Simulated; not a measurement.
# LiCu: a spread of methods and bases

How do the results and run time of LiCu respond when the settings are drawn wide?

Program: an electronic-structure code, Gaussian basis. Level of theory: the settings change from run to run. These are calculated values, not measurements.

## 1. The geometry

An earlier PBE0-D4 in a triple-zeta def2 set relaxation fixed the geometry.

SMILES `[Li][Cu]`, 2 atoms, charge 0, spin multiplicity 1.

Atoms are counted from 1 here; the program's logs count them from 0.

Bond lengths: Li1–Cu2 2.319 Å.

## 2. HSE06/def2-mTZVP

Options: atoms shaken by 0.03 Å.

in.yaml

```yaml
crystal:
  periodic: [false, false, false]
  atoms:
    - {symbol: Li, position_ang: [0.974059, -0.341390, 0.534018]}
    - {symbol: Cu, position_ang: [-0.964356, 0.370288, -0.506469]}
basis:
  gaussian: {orbitals: def2-mTZVP}
hamiltonian: {xc: {name: HSE06}}
output: {forces: true}
```

Started as:

```console
$ dft run in.yaml --threads 2 --pin off --events-out ev --progress --plain --max-ram 32768MiB --backend cpu
```

The program printed:

```text
Functional definition: HSE06
  name "HSE06"
  cite "Heyd, Scuseria & Ernzerhof, J. Chem. Phys. 118, 8207 (2003) doi:10.1063/1.1564060"
  cite "Krukau, Vydrov, Izmaylov & Scuseria, J. Chem. Phys. 125, 224106 (2006) doi:10.1063/1.2404663"
  cite "Heyd & Scuseria, J. Chem. Phys. 120, 7274 (2004) doi:10.1063/1.1668634"
  cite "Ernzerhof & Perdew, J. Chem. Phys. 109, 3313 (1998) doi:10.1063/1.476928"
  cite "Perdew, Burke & Ernzerhof, Phys. Rev. Lett. 77, 3865 (1996) doi:10.1103/PhysRevLett.77.3865"
  parent pbe
  parameter a = 0.25
  parameter omega = 0.11/bohr
  # The whole range is PBE's own exchange, as in plane waves. The composition of these papers is wPBEh.
  exchange = pbe_x - a*pbe_x_sr(omega) + a*exact_x_sr(omega)
  correlation = pbe_c
469 factors; integrals over basis functions are off by at most 8.4e-5 eV
37 factors; integrals over basis functions are off by at most 3.4e-6 eV
mean field evaluation 1: about -44832.8271 eV, gradient 6.9e1 eV
mean field evaluation 2: about -43845.1195 eV, gradient 5.3e2 eV
mean field evaluation 4: about -44835.9454 eV, gradient 2.7e1 eV
mean field evaluation 8: about -44837.7594 eV, gradient 1.1e-1 eV
mean field evaluation 16: about -44837.7594 eV, gradient 1.1e-5 eV
mean field -44837.75943728 eV, -1647.7572671951 hartree, gradient 1.1e-5 eV, S^2 0.000000; 0 other end points of the search recorded, 0 dependent functions left out
the calculation of the forces begins
reference -44837.75947105 eV, -1647.7572684362 hartree; 16, 16 occupied and 25, 25 virtual orbitals, 469 factors
Total energy: -44837.75947105 eV, -1647.7572684362 hartree
Atom 0 at     0.974059    -0.341390     0.534018 Å, force    -0.021555     0.007914    -0.011570 eV/Å
Atom 1 at    -0.964356     0.370288    -0.506469 Å, force     0.021555    -0.007914     0.011570 eV/Å
Dipole moment:     0.689126    -0.253009     0.369903 e Å
```

Run time: 1.1 s. Hardware: 2 threads of AMD EPYC 7R13, shared host.

Largest force 0.026 eV/Å, dipole 3.95 D.

## 3. MP2/6-31G

Set apart from the defaults: atoms shaken by 0.15 Å, correlated electrons set to outside_noble_gas.

in.yaml

```yaml
crystal:
  periodic: [false, false, false]
  atoms:
    - {symbol: Li, position_ang: [1.249146, -0.411033, 0.436369]}
    - {symbol: Cu, position_ang: [-0.869724, 0.345276, -0.522379]}
basis:
  gaussian: {orbitals: 6-31G}
hamiltonian: {xc: {name: HF}}
correlation: {method: mp2, electrons: outside_noble_gas}
output: {forces: true}
```

Same command.

The program printed:

```text
Functional definition: HF
  name "HF"
  cite "Fock, Z. Phys. 61, 126 (1930) doi:10.1007/BF01340294"
  parent pbe
  exchange = exact_x
  correlation = 0
409 factors; integrals over basis functions are off by at most 3.5e-4 eV
mean field evaluation 1: about -44785.9078 eV, gradient 6.0e1 eV
mean field evaluation 2: about -44785.9119 eV, gradient 6.0e1 eV
mean field evaluation 4: about -44789.8095 eV, gradient 1.3e1 eV
mean field evaluation 8: about -44790.5480 eV, gradient 2.9e-1 eV
mean field -44790.54964694 eV, -1646.0223394001 hartree, gradient 8.5e-7 eV, S^2 0.000000; 0 other end points of the search recorded, 0 dependent functions left out; unrestricted orbitals would lower it
mean field evaluation 16: about -44790.4705 eV, gradient 1.8e0 eV
10 core orbitals not correlated: weight in the atoms' cores, before any rotation towards them, 1.000 or more for the frozen orbitals, at most 0.000 for the correlated occupied ones
reference -44790.54964694 eV, -1646.0223394001 hartree; 6, 6 occupied and 22, 22 virtual orbitals, 409 factors
second order -6.49783883 eV of doubles, -0.00000000 eV of singles
the calculation of the forces begins
Total energy: -44797.04748577 eV, -1646.2611305728 hartree
Atom 0 at     1.249146    -0.411033     0.436369 Å, force    -0.509560     0.181882    -0.230566 eV/Å
Atom 1 at    -0.869724     0.345276    -0.522379 Å, force     0.509560    -0.181882     0.230566 eV/Å
Dipole moment:     0.512245    -0.182841     0.231781 e Å
```

Run time: 0.65 s. Hardware: 2 threads of AMD EPYC 7R13, shared host.

Largest force 0.588 eV/Å, dipole 2.84 D.

## 4. LC-wPBE/ANO-RCC-VTZP

Options: density fitting with def2-universal-jkfit.

in.yaml

```yaml
crystal:
  periodic: [false, false, false]
  atoms:
    - {symbol: Li, position_ang: [0.989208, -0.330616, 0.506879]}
    - {symbol: Cu, position_ang: [-0.989208, 0.330616, -0.506879]}
basis:
  gaussian: {orbitals: ANO-RCC-VTZP, fitting: {mean_field: def2-universal-jkfit}}
hamiltonian: {xc: {name: LC-wPBE}}
```

Same command.

The program printed:

```text
Functional definition: LC-wPBE
  name "LC-wPBE"
  cite "Vydrov & Scuseria, J. Chem. Phys. 125, 234109 (2006) doi:10.1063/1.2409292"
  cite "Heyd & Scuseria, J. Chem. Phys. 120, 7274 (2004) doi:10.1063/1.1668634"
  cite "Ernzerhof & Perdew, J. Chem. Phys. 109, 3313 (1998) doi:10.1063/1.476928"
  cite "Perdew, Burke & Ernzerhof, Phys. Rev. Lett. 77, 3865 (1996) doi:10.1103/PhysRevLett.77.3865"
  parent pbe
  parameter omega = 0.4/bohr
  exchange = pbe_x_sr(omega) + exact_x_lr(omega)
  correlation = pbe_c
315 factors; integrals over basis functions are off by at most 7.7e-1 eV
315 factors; integrals over basis functions are off by at most 1.6e-2 eV
mean field evaluation 1: about -45223.7131 eV, gradient 7.2e1 eV
mean field evaluation 2: about -44715.4107 eV, gradient 5.8e2 eV
mean field evaluation 4: about -45228.4599 eV, gradient 1.5e1 eV
mean field evaluation 8: about -45228.6588 eV, gradient 7.8e-2 eV
mean field evaluation 16: about -45228.6636 eV, gradient 1.1e-4 eV
mean field -45228.66355465 eV, -1662.1227285440 hartree, gradient 2.1e-5 eV, S^2 0.000000; 0 other end points of the search recorded, 0 dependent functions left out
reference -45228.66355465 eV, -1662.1227285442 hartree; 16, 16 occupied and 73, 73 virtual orbitals, 315 factors
Total energy: -45228.66355465 eV, -1662.1227285442 hartree
Relativity: scalar
```

It took 1.4 s on 2 threads of AMD EPYC 7R13, shared host.

## 5. wB97/def2-SVPD

in.yaml

```yaml
crystal:
  periodic: [false, false, false]
  atoms:
    - {symbol: Li, position_ang: [0.989208, -0.330616, 0.506879]}
    - {symbol: Cu, position_ang: [-0.989208, 0.330616, -0.506879]}
basis:
  gaussian: {orbitals: def2-SVPD}
hamiltonian: {xc: {name: wB97}}
output: {forces: true}
```

The command is unchanged.

The program printed:

```text
Functional definition: wB97
  name "wB97"
  cite "Chai & Head-Gordon, J. Chem. Phys. 128, 084106 (2008) doi:10.1063/1.2834918"
  cite "Becke, J. Chem. Phys. 107, 8554 (1997) doi:10.1063/1.475007"
  parameter omega = 0.4/bohr
  parameter cx1 = 1.13116
  parameter cx2 = -2.74915
  parameter cx3 = 12.0900
  parameter cx4 = -5.71642
  parameter css1 = -2.55352
  parameter css2 = 11.8926
  parameter css3 = -26.9452
  parameter css4 = 17.0927
  parameter cos1 = 3.99051
  parameter cos2 = -17.0066
  parameter cos3 = 1.07292
  parameter cos4 = 8.88211
  # The coefficients of nought are those of the uniform gas.
  exchange = spin_sum(e_x_unif_sr(omega)*poly(b97_u_x, 1, cx1, cx2, cx3, cx4)) + exact_x_lr(omega)
  correlation = spin_sum(e_c_pw_same_spin*poly(b97_u_same, 1, css1, css2, css3, css4))
      + integral(e_c_pw_opposite_spin*poly(b97_u_opposite, 1, cos1, cos2, cos3, cos4))
549 factors; their error is unknown
165 factors; integrals over basis functions are off by at most 1.5e-4 eV
mean field evaluation 1: about -44837.0333 eV, gradient 5.2e1 eV
mean field evaluation 2: about -44166.1803 eV, gradient 5.0e2 eV
mean field evaluation 4: about -44841.4425 eV, gradient 3.1e0 eV
mean field evaluation 8: about -44841.4776 eV, gradient 2.6e-1 eV
mean field evaluation 16: about -44841.4489 eV, gradient 7.0e-4 eV
mean field -44841.44894658 eV, -1647.8928541610 hartree, gradient 1.8e-5 eV, S^2 0.000000; 0 other end points of the search recorded, 0 dependent functions left out
the calculation of the forces begins
reference -44841.44893452 eV, -1647.8928537177 hartree; 16, 16 occupied and 30, 30 virtual orbitals, 549 factors
Total energy: -44841.44893452 eV, -1647.8928537177 hartree
Atom 0 at     0.989208    -0.330616     0.506879 Å, force    -0.138863     0.046411    -0.071155 eV/Å
Atom 1 at    -0.989208     0.330616    -0.506879 Å, force     0.138863    -0.046411     0.071155 eV/Å
Dipole moment:     0.738710    -0.246894     0.378522 e Å
```

Wall time 1.6 s (2 threads of AMD EPYC 7R13, shared host).

Largest force 0.163 eV/Å, dipole 4.16 D.

## 6. RPA/6-31G

Changes to in.yaml since step 5:

```diff
@@ -6,4 +6,4 @@
 basis:
-  gaussian: {orbitals: def2-SVPD}
-hamiltonian: {xc: {name: wB97}}
-output: {forces: true}
+  gaussian: {orbitals: 6-31G}
+hamiltonian: {xc: {name: HF}}
+correlation: {method: rpa}
```

The command is unchanged.

The program printed:

```text
Functional definition: HF
  name "HF"
  cite "Fock, Z. Phys. 61, 126 (1930) doi:10.1007/BF01340294"
  parent pbe
  exchange = exact_x
  correlation = 0
409 factors; integrals over basis functions are off by at most 3.2e-4 eV
mean field evaluation 1: about -44786.0203 eV, gradient 5.9e1 eV
mean field evaluation 2: about -44786.0251 eV, gradient 5.9e1 eV
mean field evaluation 4: about -44789.7301 eV, gradient 1.6e1 eV
mean field evaluation 8: about -44790.5407 eV, gradient 2.8e-1 eV
mean field -44790.54231558 eV, -1646.0220699774 hartree, gradient 8.2e-7 eV, S^2 0.000000; 0 other end points of the search recorded, 0 dependent functions left out
5 core orbitals not correlated: weight in the atoms' cores, before any rotation towards them, 1.000 or more for the frozen orbitals, at most 0.000 for the correlated occupied ones
reference -44790.54231558 eV, -1646.0220699774 hartree; 11, 11 occupied and 22, 22 virtual orbitals, 409 factors
Total energy: -44798.09359878 eV, -1646.2995745166 hartree
```

Run time: 0.45 s. Hardware: 2 threads of AMD EPYC 7R13, shared host.

## 7. wB97X-V/cc-pVTZ-DK

Set apart from the defaults: high accuracy.

Changes to in.yaml since step 6:

```diff
@@ -6,4 +6,4 @@
 basis:
-  gaussian: {orbitals: 6-31G}
-hamiltonian: {xc: {name: HF}}
-correlation: {method: rpa}
+  gaussian: {orbitals: cc-pVTZ-DK}
+hamiltonian: {xc: {name: wB97X-V}}
+accuracy: high
```

Launched as before.

The program printed:

```text
Functional definition: wB97X-V
  name "wB97X-V"
  cite "Mardirossian & Head-Gordon, Phys. Chem. Chem. Phys. 16, 9904 (2014) doi:10.1039/C3CP54374A"
  cite "Becke, J. Chem. Phys. 107, 8554 (1997) doi:10.1063/1.475007"
  cite "Vydrov & Van Voorhis, J. Chem. Phys. 133, 244103 (2010) doi:10.1063/1.3521275"
  parameter omega = 0.3/bohr
  parameter cx = 0.167
  parameter cx1 = 0.603
  parameter cx2 = 1.194
  parameter css0 = 0.556
  parameter css1 = -0.257
  parameter cos0 = 1.219
  parameter cos1 = -1.850
  parameter b = 6.0
  parameter c = 0.01
  exchange = spin_sum(e_x_unif_sr(omega)*poly(b97_u_x, 1 - cx, cx1, cx2)) + cx*exact_x_sr(omega) + exact_x_lr(omega)
  correlation = spin_sum(e_c_pw_same_spin*poly(b97_u_same, css0, css1))
      + integral(e_c_pw_opposite_spin*poly(b97_u_opposite, cos0, cos1)) + vv10(b, c)
1326 factors; integrals over basis functions are off by at most 3.7e-9 eV
316 factors; integrals over basis functions are off by at most 1.6e-9 eV
mean field evaluation 1: about -45224.6759 eV, gradient 7.3e1 eV
mean field evaluation 2: about -44438.8749 eV, gradient 6.0e2 eV
mean field evaluation 4: about -45229.6186 eV, gradient 1.8e1 eV
mean field evaluation 8: about -45229.8870 eV, gradient 6.3e-1 eV
mean field evaluation 16: about -45229.8901 eV, gradient 8.4e-4 eV
mean field -45229.89011850 eV, -1662.1678039341 hartree, gradient 7.3e-8 eV, S^2 0.000000; 0 other end points of the search recorded, 0 dependent functions left out
reference -45229.89011836 eV, -1662.1678039290 hartree; 16, 16 occupied and 82, 82 virtual orbitals, 1326 factors
Total energy: -45229.89011836 eV, -1662.1678039290 hartree
Relativity: scalar
```

Wall time 14 s (2 threads of AMD EPYC 7R13, shared host); peak memory 0.39 GiB.

(Part 1 of 2 ends here.)
